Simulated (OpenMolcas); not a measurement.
# Ni²⁺ among point charges: CASSCF and CASPT2 levels and susceptibility, part 2 of 2

Aim: the splitting of the states of Ni²⁺ in the field of 3 point charges, its lowest levels with spin-orbit coupling and its magnetic susceptibility.

OpenMolcas 26.06; ANO-RCC-VDZP, DKH2, active space 8 electrons in 5 orbitals (3d), orbitals: per spin and parity. Surroundings: 3 point charges of -1.5 e arranged as a planar triangle (D3h), 1.66 Å from the ion.

### Step 6. CASPT2: IPEA 0.25, imaginary shift 0.1 (closed shells correlated: 3s 3p)

Contents of a.inp:

```
>>> COPY JOB001 $Project.JobIph
&CASPT2
Multistate=10 1 2 3 4 5 6 7 8 9 10
NoMult
Frozen=5
IPEA=0.25
Imaginary=0.1
MaxIter=60
WThr=0.0 0.3 0.05
PrWF=0.5
NoMix
>>> COPY JOB002 $Project.JobIph
&CASPT2
Multistate=15 1 2 3 4 5 6 7 8 9 10 11 12 13 14 15
NoMult
Frozen=5
IPEA=0.25
Imaginary=0.1
MaxIter=60
WThr=0.0 0.3 0.05
PrWF=0.5
NoMix
```

What it wrote:

```text
Orbital specifications:
      -----------------------

      Symmetry species                           1
                                                 a
      Frozen orbitals                            5
      Inactive orbitals                          4
      Active orbitals                            5
      Secondary orbitals                        20
      Deleted orbitals                           0
      Number of basis functions                 34
Type of calculation                        SS-CASPT2
      Fock operator                              state-specific
      IPEA shift                                 0.25
      Real shift                                 0.00
      Imaginary shift                            0.10
      The input orbitals will be transformed to quasi-canonical
Reference energy:       -1521.1017040048
      E2 (Non-variational):      -0.4784970268
      Shift correction:          -0.0001566346
      E2 (Variational):          -0.4786536614
      Total energy:           -1521.5803576662
      Residual norm:              0.0000004897
      Reference weight:           0.92917
      Contributions to the CASPT2 correlation energy
      Active & Virtual Only:         -0.2421793709
      One Inactive Excited:          -0.1815830713
      Two Inactive Excited:          -0.0547345846
Reference energy:       -1521.1016616639
      E2 (Non-variational):      -0.4785024352
      Shift correction:          -0.0001568630
      E2 (Variational):          -0.4786592982
      Total energy:           -1521.5803209621
      Residual norm:              0.0000004897
      Reference weight:           0.92916
      Contributions to the CASPT2 correlation energy
      Active & Virtual Only:         -0.2421918519
      One Inactive Excited:          -0.1815756343
      Two Inactive Excited:          -0.0547349490
::    CASPT2 Root  1     Total energy:  -1521.58035767
::    CASPT2 Root  2     Total energy:  -1521.58032096
::    CASPT2 Root  3     Total energy:  -1521.57892093
::    CASPT2 Root  4     Total energy:  -1521.55787330
::    CASPT2 Root  5     Total energy:  -1521.55757738
::    CASPT2 Root  6     Total energy:  -1521.56412479
::    CASPT2 Root  7     Total energy:  -1521.56412443
::    CASPT2 Root  8     Total energy:  -1521.50125499
::    CASPT2 Root  9     Total energy:  -1521.45373127
::    CASPT2 Root 10     Total energy:  -1521.45373090
Orbital specifications:
      -----------------------

      Symmetry species                           1
                                                 a
      Frozen orbitals                            5
      Inactive orbitals                          4
      Active orbitals                            5
      Secondary orbitals                        20
      Deleted orbitals                           0
      Number of basis functions                 34
Type of calculation                        SS-CASPT2
      Fock operator                              state-specific
      IPEA shift                                 0.25
      Real shift                                 0.00
      Imaginary shift                            0.10
      The input orbitals will be transformed to quasi-canonical
Reference energy:       -1521.0406516406
      E2 (Non-variational):      -0.4923497532
      Shift correction:          -0.0001668987
      E2 (Variational):          -0.4925166518
      Total energy:           -1521.5331682924
      Residual norm:              0.0000003420
      Reference weight:           0.92681
      Contributions to the CASPT2 correlation energy
      Active & Virtual Only:         -0.2482684596
      One Inactive Excited:          -0.1816293529
      Two Inactive Excited:          -0.0624519407
Reference energy:       -1521.0303601347
      E2 (Non-variational):      -0.4857064548
      Shift correction:          -0.0001628759
      E2 (Variational):          -0.4858693307
      Total energy:           -1521.5162294654
      Residual norm:              0.0000003854
      Reference weight:           0.92851
      Contributions to the CASPT2 correlation energy
      Active & Virtual Only:         -0.2450492420
      One Inactive Excited:          -0.1863338395
      Two Inactive Excited:          -0.0543233733
::    CASPT2 Root  1     Total energy:  -1521.53316829
::    CASPT2 Root  2     Total energy:  -1521.51622947
::    CASPT2 Root  3     Total energy:  -1521.51631588
::    CASPT2 Root  4     Total energy:  -1521.51696589
::    CASPT2 Root  5     Total energy:  -1521.51696720
::    CASPT2 Root  6     Total energy:  -1521.49101215
::    CASPT2 Root  7     Total energy:  -1521.49103384
::    CASPT2 Root  8     Total energy:  -1521.47540987
::    CASPT2 Root  9     Total energy:  -1521.47531831
::    CASPT2 Root 10     Total energy:  -1521.43679247
::    CASPT2 Root 11     Total energy:  -1521.43659318
::    CASPT2 Root 12     Total energy:  -1521.41492559
::    CASPT2 Root 13     Total energy:  -1521.41492520
::    CASPT2 Root 14     Total energy:  -1521.40922196
::    CASPT2 Root 15     Total energy:  -1521.31658482
```

This run took 1.9 s in all on 1 thread, shared host.

SS-CASPT2: lowest energy less the reference's lowest, -0.4787 hartree; reference weights 0.923 to 0.932.

States without spin-orbit coupling:

```tsv
state	degeneracy	E (cm-1)	free-ion L (%)
3A1	1	0	F (100)
3A2	1	8	F (100)
3A2	1	315	F (73)
3E	2	3563	F (93)
3E	2	4967	F (100)
1A1	1	10357	D (93)
1E	2	13913	D (95)
1E	2	14065	G (100)
3A2	1	17361	P (73)
1E	2	19607	D (91)
1A1	1	23033	G (100)
1A2	1	23053	G (100)
3E	2	27791	P (93)
1E	2	31531	G (91)
1E	2	36308	G (95)
1A1	1	37560	G (96)
1A1	1	57891	S (96)
```

With spin-orbit coupling:

```csv
E (cm-1),Degeneracy,Label,2S+1,g
0,2,E,3,0.00 0.00 9.97
990,1,A2,3,
1000,1,A1,3,
1010,1,A1,3,
1210,2,E,3,0.00 0.00 3.90
2000,2,E,3,0.00 0.00 2.02
4010,2,E,3,0.00 0.00 5.74
4520,2,E,3,0.00 0.00 1.91
5000,1,A2,3,
5130,1,A1,3,
5390,1,A2,3,
5390,1,A1,3,
6330,2,E,3,0.00 0.00 4.17
6880,2,E,3,0.00 0.00 0.15
11610,1,A1,1,
14930,2,E,1,0.00 0.00 2.06
15170,2,E,1,0.00 0.00 7.95
18430,1,A1,3,
18590,2,E,3,0.00 0.00 3.90
20640,2,E,1,0.00 0.00 4.00
24130,1,A1,1,
24150,1,A2,1,
28590,2,E,3,0.00 0.00 5.95
28890,2,E,3,0.00 0.00 2.00
```

Powder χT (cm³ K/mol): 3.11 at 2 K, 3.11 at 5 K, 3.12 at 10 K, 3.13 at 20 K, 3.16 at 50 K, 3.20 at 100 K, 3.25 at 150 K, 3.29 at 200 K, 3.33 at 250 K, 3.36 at 300 K.

### Step 7. The methods side by side

A. CASSCF
B. SS-CASPT2, IPEA 0.25, imaginary shift 0.1 (closed shells correlated: 3s 3p)

```tsv
method	ground state	first state of that spin (cm-1)	first gap with spin-orbit (cm-1)	χT at 300 K
A	3A1	3A2 9.293	918.5	3.42
B	3A1	3A2 8.057	987.7	3.36
```

### Step 8. Outcome

The summary covers parts 1 to 2.

| quantity | value |
| --- | --- |
| method | SS-CASPT2, IPEA 0.25, imaginary shift 0.1 (closed shells correlated: 3s 3p) |
| spin-free ground state | 3A1, 1-fold in its orbital part |
| first state of the same spin within the active space | 3A2 at 8.06 cm⁻¹ |
| lowest level | 2-fold E, g = 0.00, 0.00, 9.97 |
| next level | 987.7 cm⁻¹ |
| χT at 300 K | 3.36 cm³ K/mol |
| effective moment at 300 K | 5.18 μB |

Cost by method:

```tsv
method	time of its own steps	time with the reference
A. CASSCF	4.8 s	4.8 s
B. SS-CASPT2, IPEA 0.25, imaginary shift 0.1, +3s 3p	1.9 s	6.6 s
```

Times are of one thread on a shared host.

**Reading.** The spin-free ground state (3A1) comes to 100 % from free-ion F terms and keeps the highest spin of the shell. χT at 300 K is 3.36, against 1.00 cm³ K/mol for the spin alone, so orbital moment adds to it. CASPT2 does not keep the components of a term degenerate, and the means are used. The field of point charges can differ much from that of real complexes. This is an electrostatic model: the charges have no orbitals.
